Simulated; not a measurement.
# C3H10BrGaO2Si: a spread of methods and bases

Aim: run C3H10BrGaO2Si under a spread of inputs, and see what each costs and gives.

Method: the settings change from run to run; program: unnamed code, Gaussian basis.

## Step 1: The geometry

An earlier PBE0-D4 in a triple-zeta def2 set relaxation fixed the geometry.

SMILES `CC(C)[O][Ga]([Br])[O][SiH3]`, 18 atoms, charge 0, spin multiplicity 1.

Atoms are counted from 1 here; the program's logs count them from 0.

Bond lengths: C1–C2 1.514 Å, C1–H9 1.093 Å, C1–H10 1.092 Å, C1–H11 1.091 Å, C2–C3 1.515 Å, C2–O4 1.425 Å, C2–H12 1.099 Å, C3–H13 1.093 Å, C3–H14 1.093 Å, C3–H15 1.094 Å, O4–Ga5 1.758 Å, Ga5–Br6 2.275 Å, Ga5–O7 1.758 Å, O7–Si8 1.638 Å, Si8–H16 1.484 Å, Si8–H17 1.488 Å, Si8–H18 1.488 Å. Angles: C2–C1–H9 110.1°, C2–C1–H10 110.7°, C2–C1–H11 110.6°, H9–C1–H10 108.6°, H9–C1–H11 108.3°, H10–C1–H11 108.6°, C1–C2–C3 112.4°, C1–C2–O4 107.2°, C1–C2–H12 108.8°, C3–C2–O4 110.0°, C3–C2–H12 108.6°, O4–C2–H12 109.8°, C2–C3–H13 110.9°, C2–C3–H14 110.1°, C2–C3–H15 110.9°, H13–C3–H14 108.6°, H13–C3–H15 107.7°, H14–C3–H15 108.5° and more.

## Step 2: B2GP-PLYP/def2-SVP

Set apart from the defaults: multiplicity 3, a grid of angular degree 47.

in.yaml

```yaml
crystal:
  periodic: [false, false, false]
  atoms:
    - {symbol: C, position_ang: [1.884001, -0.509580, -2.154953]}
    - {symbol: C, position_ang: [1.216109, 0.337897, -1.093611]}
    - {symbol: C, position_ang: [0.650206, 1.625958, -1.656327]}
    - {symbol: O, position_ang: [0.172016, -0.445966, -0.523590]}
    - {symbol: Ga, position_ang: [-0.452053, -0.170124, 1.096888]}
    - {symbol: Br, position_ang: [0.501369, 1.331596, 2.514665]}
    - {symbol: O, position_ang: [-1.830710, -1.125742, 1.623001]}
    - {symbol: Si, position_ang: [-2.728173, -1.286451, 2.983940]}
    - {symbol: H, position_ang: [1.162697, -0.775124, -2.931593]}
    - {symbol: H, position_ang: [2.710818, 0.033634, -2.618374]}
    - {symbol: H, position_ang: [2.274161, -1.431260, -1.720192]}
    - {symbol: H, position_ang: [1.957990, 0.588012, -0.321993]}
    - {symbol: H, position_ang: [1.434457, 2.222867, -2.127934]}
    - {symbol: H, position_ang: [-0.115781, 1.404578, -2.403612]}
    - {symbol: H, position_ang: [0.199408, 2.232997, -0.866122]}
    - {symbol: H, position_ang: [-3.673246, -2.412331, 2.778850]}
    - {symbol: H, position_ang: [-1.865246, -1.577563, 4.160947]}
    - {symbol: H, position_ang: [-3.498044, -0.043418, 3.260000]}
basis:
  gaussian: {orbitals: def2-SVP, final_grid: {core_spheres: 20, valence_spheres: 16, degree: 47}}
magnetization: {spin_polarized: true, initial_magnetization: 2}
hamiltonian: {xc: {name: B2GP-PLYP}}
output: {forces: true}
```

Started as:

```bash
dft run in.yaml --threads 4 --pin off --events-out ev --progress --plain --max-ram 66560MiB --backend cpu
```

The log of the run:

```text
Functional definition: B2GP-PLYP
  name "B2GP-PLYP"
  cite "Karton, Tarnopolsky, Lamère, Schatz & Martin, J. Phys. Chem. A 112, 12868 (2008) doi:10.1021/jp801805p"
  cite "Becke, Phys. Rev. A 38, 3098 (1988) doi:10.1103/PhysRevA.38.3098"
  cite "Lee, Yang & Parr, Phys. Rev. B 37, 785 (1988) doi:10.1103/PhysRevB.37.785"
  parameter a = 0.65
  parameter c = 0.36
  exchange = (1 - a)*b88_x + a*exact_x
  correlation = (1 - c)*lyp_c + c*(mp2_os + mp2_ss)
1994 factors; integrals over basis functions are off by at most 1.2e-3 eV
mean field evaluation 1: about -137576.7492 eV, gradient 4.8e1 eV
mean field evaluation 2: about -137576.8192 eV, gradient 4.8e1 eV
mean field evaluation 4: about -137586.3136 eV, gradient 1.5e1 eV
mean field evaluation 8: about -137587.4668 eV, gradient 7.0e-1 eV
mean field evaluation 16: about -137587.4950 eV, gradient 2.8e-2 eV
mean field evaluation 32: about -137587.4951 eV, gradient 1.4e-3 eV
mean field evaluation 64: about -137586.9043 eV, gradient 4.3e0 eV
mean field evaluation 96: about -137588.1130 eV, gradient 1.7e-1 eV
mean field -137588.11435519 eV, -5056.2699419798 hartree, gradient 3.5e-6 eV, S^2 2.010094; 12 other end points of the search recorded, 0 dependent functions left out
28 core orbitals not correlated: weight in the atoms' cores, before any rotation towards them, 1.000 or more for the frozen orbitals, at most 0.000 for the correlated occupied ones
reference -137588.11452818 eV, -5056.2699483369 hartree; 35, 33 occupied and 139, 141 virtual orbitals, 1994 factors
second order -41.06868828 eV of doubles, -0.00000000 eV of singles
the calculation of the forces begins
Total energy: -137602.89925596 eV, -5056.8132770614 hartree
Atom 0 at     1.884001    -0.509580    -2.154953 Å, force    -0.119247    -0.123898    -0.201110 eV/Å
Atom 1 at     1.216109     0.337897    -1.093611 Å, force     0.882176    -1.344556    -0.406331 eV/Å
Atom 2 at     0.650206     1.625958    -1.656327 Å, force    -1.067961     0.632031     0.092073 eV/Å
Atom 3 at     0.172016    -0.445966    -0.523590 Å, force     2.541711    -0.099362    -6.221243 eV/Å
Atom 4 at    -0.452053    -0.170124     1.096888 Å, force    -1.838233     0.420993     4.677265 eV/Å
Atom 5 at     0.501369     1.331596     2.514665 Å, force     0.913878     1.520348     1.313399 eV/Å
Atom 6 at    -1.830710    -1.125742     1.623001 Å, force    -0.818285    -0.765192    -0.312236 eV/Å
Atom 7 at    -2.728173    -1.286451     2.983940 Å, force    -0.370457    -0.133996     0.460843 eV/Å
Atom 8 at     1.162697    -0.775124    -2.931593 Å, force    -0.065772    -0.049354    -0.143055 eV/Å
Atom 9 at     2.710818     0.033634    -2.618374 Å, force     0.149233     0.150502    -0.026610 eV/Å
Atom 10 at     2.274161    -1.431260    -1.720192 Å, force     0.082449    -0.119230     0.068368 eV/Å
Atom 11 at     1.957990     0.588012    -0.321993 Å, force    -0.341339     0.128831     0.507228 eV/Å
Atom 12 at     1.434457     2.222867    -2.127934 Å, force     0.363309    -0.195014    -0.017457 eV/Å
Atom 13 at    -0.115781     1.404578    -2.403612 Å, force    -0.076285    -0.005273    -0.107279 eV/Å
Atom 14 at     0.199408     2.232997    -0.866122 Å, force    -0.036231     0.035417     0.081487 eV/Å
Atom 15 at    -3.673246    -2.412331     2.778850 Å, force    -0.071461     0.013885     0.140732 eV/Å
Atom 16 at    -1.865246    -1.577563     4.160947 Å, force    -0.088139    -0.010654     0.032657 eV/Å
Atom 17 at    -3.498044    -0.043418     3.260000 Å, force    -0.039346    -0.055479     0.061271 eV/Å
Dipole moment:     0.716997     0.220685    -1.353725 e Å
```

Wall time 3 min (4 threads, shared host); peak memory 2 GiB.

Largest force 6.721 eV/Å, dipole 7.43 D, ⟨S²⟩ 2.010.

## Step 3: PBEsol/aug-pcseg-2

Set apart from the defaults: density fitting with cc-pVTZ-jkfit, a grid of angular degree 11, D3(BJ) with three-body dispersion.

in.yaml: that of step 2 with these lines changed.

```diff
@@ -22,5 +22,4 @@
 basis:
-  gaussian: {orbitals: def2-SVP, final_grid: {core_spheres: 20, valence_spheres: 16, degree: 47}}
-magnetization: {spin_polarized: true, initial_magnetization: 2}
-hamiltonian: {xc: {name: B2GP-PLYP}}
+  gaussian: {orbitals: aug-pcseg-2, fitting: {mean_field: cc-pVTZ-jkfit}, final_grid: {core_spheres: 5, valence_spheres: 4, degree: 11}}
+hamiltonian: {xc: {name: PBEsol}, dispersion: d3bjatm}
 output: {forces: true}
```

Started as:

```bash
dft run in.yaml --threads 4 --pin off --events-out ev --progress --plain --max-ram 66560MiB --backend cuda --devices 0, --max-vram 37GiB
```

The log of the run:

```text
Functional definition: PBEsol
  name "PBEsol"
  cite "Perdew et al., Phys. Rev. Lett. 100, 136406 (2008) doi:10.1103/PhysRevLett.100.136406"
  cite "Perdew, Burke & Ernzerhof, Phys. Rev. Lett. 77, 3865 (1996) doi:10.1103/PhysRevLett.77.3865"
  parent pbesol
  exchange = pbesol_x
  correlation = pbesol_c
1230 factors; integrals over basis functions are off by at most 8.2e-1 eV
mean field evaluation 1: about -137493.9305 eV, gradient 1.2e2 eV
mean field evaluation 2: about -137271.0550 eV, gradient 3.0e2 eV
mean field evaluation 4: about -137519.6519 eV, gradient 3.6e1 eV
mean field evaluation 8: about -137522.0726 eV, gradient 7.2e-1 eV
mean field evaluation 16: about -137522.1681 eV, gradient 1.5e-3 eV
mean field -137522.16811541 eV, -5053.8464623676 hartree, gradient 3.6e-5 eV, S^2 0.000000; 0 other end points of the search recorded, 0 dependent functions left out
the calculation of the forces begins
reference -137522.16824461 eV, -5053.8464671158 hartree; 62, 62 occupied and 566, 566 virtual orbitals, 1230 factors
Total energy: -137522.37964714 eV, -5053.8542360157 hartree
Atom 0 at     1.884001    -0.509580    -2.154953 Å, force    -0.172605     0.191587     0.215054 eV/Å
Atom 1 at     1.216109     0.337897    -1.093611 Å, force    -0.038318    -0.031960    -0.294276 eV/Å
Atom 2 at     0.650206     1.625958    -1.656327 Å, force    -0.034623    -0.137443     0.067351 eV/Å
Atom 3 at     0.172016    -0.445966    -0.523590 Å, force    -0.165539    -0.297471    -0.138450 eV/Å
Atom 4 at    -0.452053    -0.170124     1.096888 Å, force    -0.049972     0.138578     0.260366 eV/Å
Atom 5 at     0.501369     1.331596     2.514665 Å, force     0.143782     0.080122    -0.013539 eV/Å
Atom 6 at    -1.830710    -1.125742     1.623001 Å, force     0.099857    -0.129580    -0.367907 eV/Å
Atom 7 at    -2.728173    -1.286451     2.983940 Å, force    -0.135893    -0.015125     0.150437 eV/Å
Atom 8 at     1.162697    -0.775124    -2.931593 Å, force    -0.169958    -0.076509    -0.269673 eV/Å
Atom 9 at     2.710818     0.033634    -2.618374 Å, force     0.308215     0.101871    -0.133103 eV/Å
Atom 10 at     2.274161    -1.431260    -1.720192 Å, force     0.039655    -0.217035     0.164731 eV/Å
Atom 11 at     1.957990     0.588012    -0.321993 Å, force     0.290543     0.168260     0.207590 eV/Å
Atom 12 at     1.434457     2.222867    -2.127934 Å, force     0.258008     0.157784    -0.141901 eV/Å
Atom 13 at    -0.115781     1.404578    -2.403612 Å, force    -0.180149    -0.193062    -0.122684 eV/Å
Atom 14 at     0.199408     2.232997    -0.866122 Å, force    -0.106342     0.274411     0.284513 eV/Å
Atom 15 at    -3.673246    -2.412331     2.778850 Å, force    -0.107710    -0.152542    -0.067514 eV/Å
Atom 16 at    -1.865246    -1.577563     4.160947 Å, force     0.114415    -0.039034     0.163686 eV/Å
Atom 17 at    -3.498044    -0.043418     3.260000 Å, force    -0.093367     0.177147     0.035319 eV/Å
Dipole moment:     0.216291     0.135413    -0.201113 e Å
```

Run time: 5.5 s. Hardware: 1 × H100 (card shared with other runs) with 4 threads, shared host.

Largest force 0.409 eV/Å, dipole 1.56 D.

## Step 4: BLYP/cc-pVTZ

Options: charge -1, multiplicity 2, high accuracy.

in.yaml: that of step 3 with these lines changed.

```diff
@@ -22,4 +22,7 @@
 basis:
-  gaussian: {orbitals: aug-pcseg-2, fitting: {mean_field: cc-pVTZ-jkfit}, final_grid: {core_spheres: 5, valence_spheres: 4, degree: 11}}
-hamiltonian: {xc: {name: PBEsol}, dispersion: d3bjatm}
+  gaussian: {orbitals: cc-pVTZ}
+total_charge: -1
+magnetization: {spin_polarized: true, initial_magnetization: 1}
+hamiltonian: {xc: {name: BLYP}}
+accuracy: high
 output: {forces: true}
```

The command is unchanged.

The log of the run:

```text
Functional definition: BLYP
  name "BLYP"
  cite "Becke, Phys. Rev. A 38, 3098 (1988) doi:10.1103/PhysRevA.38.3098"
  cite "Lee, Yang & Parr, Phys. Rev. B 37, 785 (1988) doi:10.1103/PhysRevB.37.785"
  parameter beta = 0.0042
  parameter a = 0.04918
  parameter b = 0.132
  parameter c = 0.2533
  parameter d = 0.349
  exchange = b88_x(beta = beta)
  correlation = lyp_c(a = a, b = b, c = c, d = d)
7328 factors; integrals over basis functions are off by at most 8.9e-8 eV
mean field evaluation 1: about -137660.6240 eV, gradient 6.9e1 eV
mean field evaluation 2: about -137560.5646 eV, gradient 1.6e2 eV
mean field evaluation 4: about -137678.6172 eV, gradient 1.3e1 eV
mean field evaluation 8: about -137679.2880 eV, gradient 4.5e-1 eV
mean field evaluation 16: about -137679.2790 eV, gradient 1.7e-3 eV
mean field evaluation 32: about -137679.2790 eV, gradient 3.4e-8 eV
mean field -137679.27896518 eV, -5059.6201796033 hartree, gradient 3.5e-8 eV, S^2 0.750962; 3 other end points of the search recorded, 0 dependent functions left out
the calculation of the forces begins
reference -137679.27904688 eV, -5059.6201826057 hartree; 63, 62 occupied and 347, 348 virtual orbitals, 7328 factors
Total energy: -137679.27904688 eV, -5059.6201826057 hartree
Atom 0 at     1.884001    -0.509580    -2.154953 Å, force     0.242530    -0.112155    -0.248969 eV/Å
Atom 1 at     1.216109     0.337897    -1.093611 Å, force    -0.197956    -0.311254     0.240855 eV/Å
Atom 2 at     0.650206     1.625958    -1.656327 Å, force    -0.091496     0.415465    -0.135565 eV/Å
Atom 3 at     0.172016    -0.445966    -0.523590 Å, force     0.649461    -0.590766    -2.303240 eV/Å
Atom 4 at    -0.452053    -0.170124     1.096888 Å, force    -0.115849     0.075670     0.280713 eV/Å
Atom 5 at     0.501369     1.331596     2.514665 Å, force     1.309651     1.977854     1.811377 eV/Å
Atom 6 at    -1.830710    -1.125742     1.623001 Å, force    -1.800154    -1.499164     0.192431 eV/Å
Atom 7 at    -2.728173    -1.286451     2.983940 Å, force     0.115132     0.031602    -0.119764 eV/Å
Atom 8 at     1.162697    -0.775124    -2.931593 Å, force    -0.108934    -0.075641    -0.137453 eV/Å
Atom 9 at     2.710818     0.033634    -2.618374 Å, force     0.301038     0.127575    -0.216588 eV/Å
Atom 10 at     2.274161    -1.431260    -1.720192 Å, force     0.050299    -0.157969     0.078388 eV/Å
Atom 11 at     1.957990     0.588012    -0.321993 Å, force     0.185141     0.085546     0.128429 eV/Å
Atom 12 at     1.434457     2.222867    -2.127934 Å, force     0.248727     0.222457    -0.198980 eV/Å
Atom 13 at    -0.115781     1.404578    -2.403612 Å, force    -0.149950    -0.013343    -0.113388 eV/Å
Atom 14 at     0.199408     2.232997    -0.866122 Å, force    -0.072284     0.004895     0.075725 eV/Å
Atom 15 at    -3.673246    -2.412331     2.778850 Å, force    -0.296294    -0.198695     0.182156 eV/Å
Atom 16 at    -1.865246    -1.577563     4.160947 Å, force    -0.031650    -0.091205     0.296494 eV/Å
Atom 17 at    -3.498044    -0.043418     3.260000 Å, force    -0.237412     0.109129     0.187379 eV/Å
Dipole moment:     0.408569     0.262493    -0.388381 e Å
```

Run time: 22 s. Hardware: 1 × H100 (card shared with other runs) with 4 threads, shared host.

Largest force 2.985 eV/Å, ⟨S²⟩ 0.751.

## Step 5: B97M-V/def2-SVPD

in.yaml: that of step 4 with these lines changed.

```diff
@@ -22,7 +22,4 @@
 basis:
-  gaussian: {orbitals: cc-pVTZ}
-total_charge: -1
-magnetization: {spin_polarized: true, initial_magnetization: 1}
-hamiltonian: {xc: {name: BLYP}}
-accuracy: high
+  gaussian: {orbitals: def2-SVPD}
+hamiltonian: {xc: {name: B97M-V}}
 output: {forces: true}
```

Started as:

```bash
dft run in.yaml --threads 4 --pin off --events-out ev --progress --plain --max-ram 66560MiB --backend cpu
```

The log of the run:

```text
Functional definition: B97M-V
  name "B97M-V"
  cite "Mardirossian & Head-Gordon, J. Chem. Phys. 142, 074111 (2015) doi:10.1063/1.4907719"
  cite "Becke, J. Chem. Phys. 107, 8554 (1997) doi:10.1063/1.475007"
  cite "Vydrov & Van Voorhis, J. Chem. Phys. 133, 244103 (2010) doi:10.1063/1.3521275"
  # Of w^i u^j: cxij and so on, Table III.
  parameter cx00 = 1.000
  parameter cx01 = 1.308
  parameter cx02 = 1.901
  parameter cx10 = 0.416
  parameter cx11 = 3.070
  parameter css00 = 1.000
  parameter css02 = -1.855
  parameter css10 = -5.668
  parameter css32 = -20.497
  parameter css42 = -20.364
  parameter cos00 = 1.000
  parameter cos01 = 1.573
  parameter cos03 = -6.298
  parameter cos10 = 2.535
  parameter cos32 = -6.427
  parameter b = 6.0
  parameter c = 0.01
  gx(w, u) = cx00 + cx01*u + cx02*u^2 + (cx10 + cx11*u)*w
  gss(w, u) = css00 + css02*u^2 + css10*w + (css32*w^3 + css42*w^4)*u^2
  gos(w, u) = cos00 + cos01*u + cos03*u^3 + cos10*w + cos32*w^3*u^2
  exchange = spin_sum(e_x_unif_s*gx(b97_w, b97_u_x))
  correlation = spin_sum(e_c_pw_mod_same_spin*gss(b97_w, b97_u_same))
      + integral(e_c_pw_mod_opposite_spin*gos(b97_w_opposite, b97_u_opposite)) + vv10(b, c)
2599 factors; their error is unknown
mean field evaluation 1: about -137608.1911 eV, gradient 9.3e1 eV
mean field evaluation 2: about -137511.0154 eV, gradient 2.2e2 eV
mean field evaluation 4: about -137625.0683 eV, gradient 2.0e1 eV
mean field evaluation 8: about -137625.8563 eV, gradient 2.2e-1 eV
mean field evaluation 16: about -137625.7472 eV, gradient 2.3e-3 eV
mean field -137625.74716350 eV, -5057.6529221767 hartree, gradient 1.0e-5 eV, S^2 0.000000; 0 other end points of the search recorded, 0 dependent functions left out
the calculation of the forces begins
reference -137625.74727527 eV, -5057.6529262841 hartree; 62, 62 occupied and 227, 227 virtual orbitals, 2599 factors
Total energy: -137625.74727527 eV, -5057.6529262841 hartree
Atom 0 at     1.884001    -0.509580    -2.154953 Å, force    -0.040794     0.045551     0.124404 eV/Å
Atom 1 at     1.216109     0.337897    -1.093611 Å, force    -0.025382     0.012347    -0.197285 eV/Å
Atom 2 at     0.650206     1.625958    -1.656327 Å, force     0.042306    -0.115423     0.091848 eV/Å
Atom 3 at     0.172016    -0.445966    -0.523590 Å, force     0.004123    -0.038246    -0.112741 eV/Å
Atom 4 at    -0.452053    -0.170124     1.096888 Å, force     0.062826     0.078467     0.018059 eV/Å
Atom 5 at     0.501369     1.331596     2.514665 Å, force     0.045175     0.062988     0.052413 eV/Å
Atom 6 at    -1.830710    -1.125742     1.623001 Å, force     0.303977    -0.019570    -0.602422 eV/Å
Atom 7 at    -2.728173    -1.286451     2.983940 Å, force    -0.385278    -0.079863     0.552833 eV/Å
Atom 8 at     1.162697    -0.775124    -2.931593 Å, force    -0.053336    -0.018636    -0.054775 eV/Å
Atom 9 at     2.710818     0.033634    -2.618374 Å, force     0.050463     0.028441    -0.033817 eV/Å
Atom 10 at     2.274161    -1.431260    -1.720192 Å, force     0.029490    -0.061875     0.013423 eV/Å
Atom 11 at     1.957990     0.588012    -0.321993 Å, force     0.061382     0.023586     0.100189 eV/Å
Atom 12 at     1.434457     2.222867    -2.127934 Å, force     0.050154     0.052588    -0.036061 eV/Å
Atom 13 at    -0.115781     1.404578    -2.403612 Å, force    -0.055829    -0.016025    -0.058662 eV/Å
Atom 14 at     0.199408     2.232997    -0.866122 Å, force    -0.040890     0.048704     0.054714 eV/Å
Atom 15 at    -3.673246    -2.412331     2.778850 Å, force    -0.052171    -0.058898    -0.005573 eV/Å
Atom 16 at    -1.865246    -1.577563     4.160947 Å, force     0.050894    -0.018060     0.074144 eV/Å
Atom 17 at    -3.498044    -0.043418     3.260000 Å, force    -0.047112     0.073924     0.019308 eV/Å
Dipole moment:     0.229009     0.151063    -0.194132 e Å
```

It took 28 s on 4 threads, shared host.

Largest force 0.679 eV/Å, dipole 1.61 D.

## Step 6: HSE06/def2-TZVPD

This run has D4 dispersion.

in.yaml: that of step 5 with these lines changed.

```diff
@@ -22,4 +22,4 @@
 basis:
-  gaussian: {orbitals: def2-SVPD}
-hamiltonian: {xc: {name: B97M-V}}
+  gaussian: {orbitals: def2-TZVPD}
+hamiltonian: {xc: {name: HSE06}, dispersion: d4}
 output: {forces: true}
```

Started as:

```bash
dft run in.yaml --threads 4 --pin off --events-out ev --progress --plain --max-ram 66560MiB --backend cuda --devices 0, --max-vram 37GiB
```

The log of the run:

```text
Functional definition: HSE06
  name "HSE06"
  cite "Heyd, Scuseria & Ernzerhof, J. Chem. Phys. 118, 8207 (2003) doi:10.1063/1.1564060"
  cite "Krukau, Vydrov, Izmaylov & Scuseria, J. Chem. Phys. 125, 224106 (2006) doi:10.1063/1.2404663"
  cite "Heyd & Scuseria, J. Chem. Phys. 120, 7274 (2004) doi:10.1063/1.1668634"
  cite "Ernzerhof & Perdew, J. Chem. Phys. 109, 3313 (1998) doi:10.1063/1.476928"
  cite "Perdew, Burke & Ernzerhof, Phys. Rev. Lett. 77, 3865 (1996) doi:10.1103/PhysRevLett.77.3865"
  parent pbe
  parameter a = 0.25
  parameter omega = 0.11/bohr
  # The whole range is PBE's own exchange, as in plane waves. The composition of these papers is wPBEh.
  exchange = pbe_x - a*pbe_x_sr(omega) + a*exact_x_sr(omega)
  correlation = pbe_c
2592 factors; their error is unknown
271 factors; integrals over basis functions are off by at most 3.1e-6 eV
mean field evaluation 1: about -137632.4369 eV, gradient 9.6e1 eV
mean field evaluation 2: about -137571.5477 eV, gradient 1.9e2 eV
mean field evaluation 4: about -137649.7226 eV, gradient 1.5e1 eV
mean field evaluation 8: about -137650.0965 eV, gradient 1.4e-1 eV
mean field evaluation 16: about -137650.5603 eV, gradient 1.1e-3 eV
mean field -137650.56027151 eV, -5058.5647870770 hartree, gradient 3.1e-5 eV, S^2 0.000000; 0 other end points of the search recorded, 0 dependent functions left out
the calculation of the forces begins
reference -137650.56034954 eV, -5058.5647899445 hartree; 62, 62 occupied and 373, 373 virtual orbitals, 2592 factors
Total energy: -137650.96304785 eV, -5058.5795888345 hartree
Atom 0 at     1.884001    -0.509580    -2.154953 Å, force     0.000006    -0.002332    -0.000188 eV/Å
Atom 1 at     1.216109     0.337897    -1.093611 Å, force    -0.003055     0.003037    -0.010676 eV/Å
Atom 2 at     0.650206     1.625958    -1.656327 Å, force    -0.001738    -0.001442    -0.000405 eV/Å
Atom 3 at     0.172016    -0.445966    -0.523590 Å, force    -0.001623    -0.007580    -0.000911 eV/Å
Atom 4 at    -0.452053    -0.170124     1.096888 Å, force     0.003675     0.003408    -0.002138 eV/Å
Atom 5 at     0.501369     1.331596     2.514665 Å, force     0.005661     0.010013     0.010954 eV/Å
Atom 6 at    -1.830710    -1.125742     1.623001 Å, force    -0.003808    -0.010801    -0.008148 eV/Å
Atom 7 at    -2.728173    -1.286451     2.983940 Å, force    -0.010334    -0.002360     0.013371 eV/Å
Atom 8 at     1.162697    -0.775124    -2.931593 Å, force    -0.002445    -0.000901    -0.006182 eV/Å
Atom 9 at     2.710818     0.033634    -2.618374 Å, force     0.003331     0.003905    -0.000109 eV/Å
Atom 10 at     2.274161    -1.431260    -1.720192 Å, force     0.003615    -0.005137     0.001684 eV/Å
Atom 11 at     1.957990     0.588012    -0.321993 Å, force     0.004958    -0.001304     0.006728 eV/Å
Atom 12 at     1.434457     2.222867    -2.127934 Å, force     0.004086     0.004124    -0.000577 eV/Å
Atom 13 at    -0.115781     1.404578    -2.403612 Å, force    -0.002345    -0.000396    -0.006829 eV/Å
Atom 14 at     0.199408     2.232997    -0.866122 Å, force    -0.001816     0.005450     0.003965 eV/Å
Atom 15 at    -3.673246    -2.412331     2.778850 Å, force    -0.000787    -0.000823    -0.001732 eV/Å
Atom 16 at    -1.865246    -1.577563     4.160947 Å, force     0.003548    -0.001205     0.002088 eV/Å
Atom 17 at    -3.498044    -0.043418     3.260000 Å, force    -0.000927     0.004343    -0.000895 eV/Å
Dipole moment:     0.205744     0.140087    -0.173377 e Å
```

It took 8.5 s on 1 × H100 (card shared with other runs) with 4 threads, shared host.

Largest force 0.017 eV/Å, dipole 1.46 D.

[end of part 1 of 2]

Hardware used for the timed runs behind this: 4 threads (processor not recorded), plus one NVIDIA H100 GPU for 3 of the runs. Some GPUs were shared with other jobs. The program was a development build.
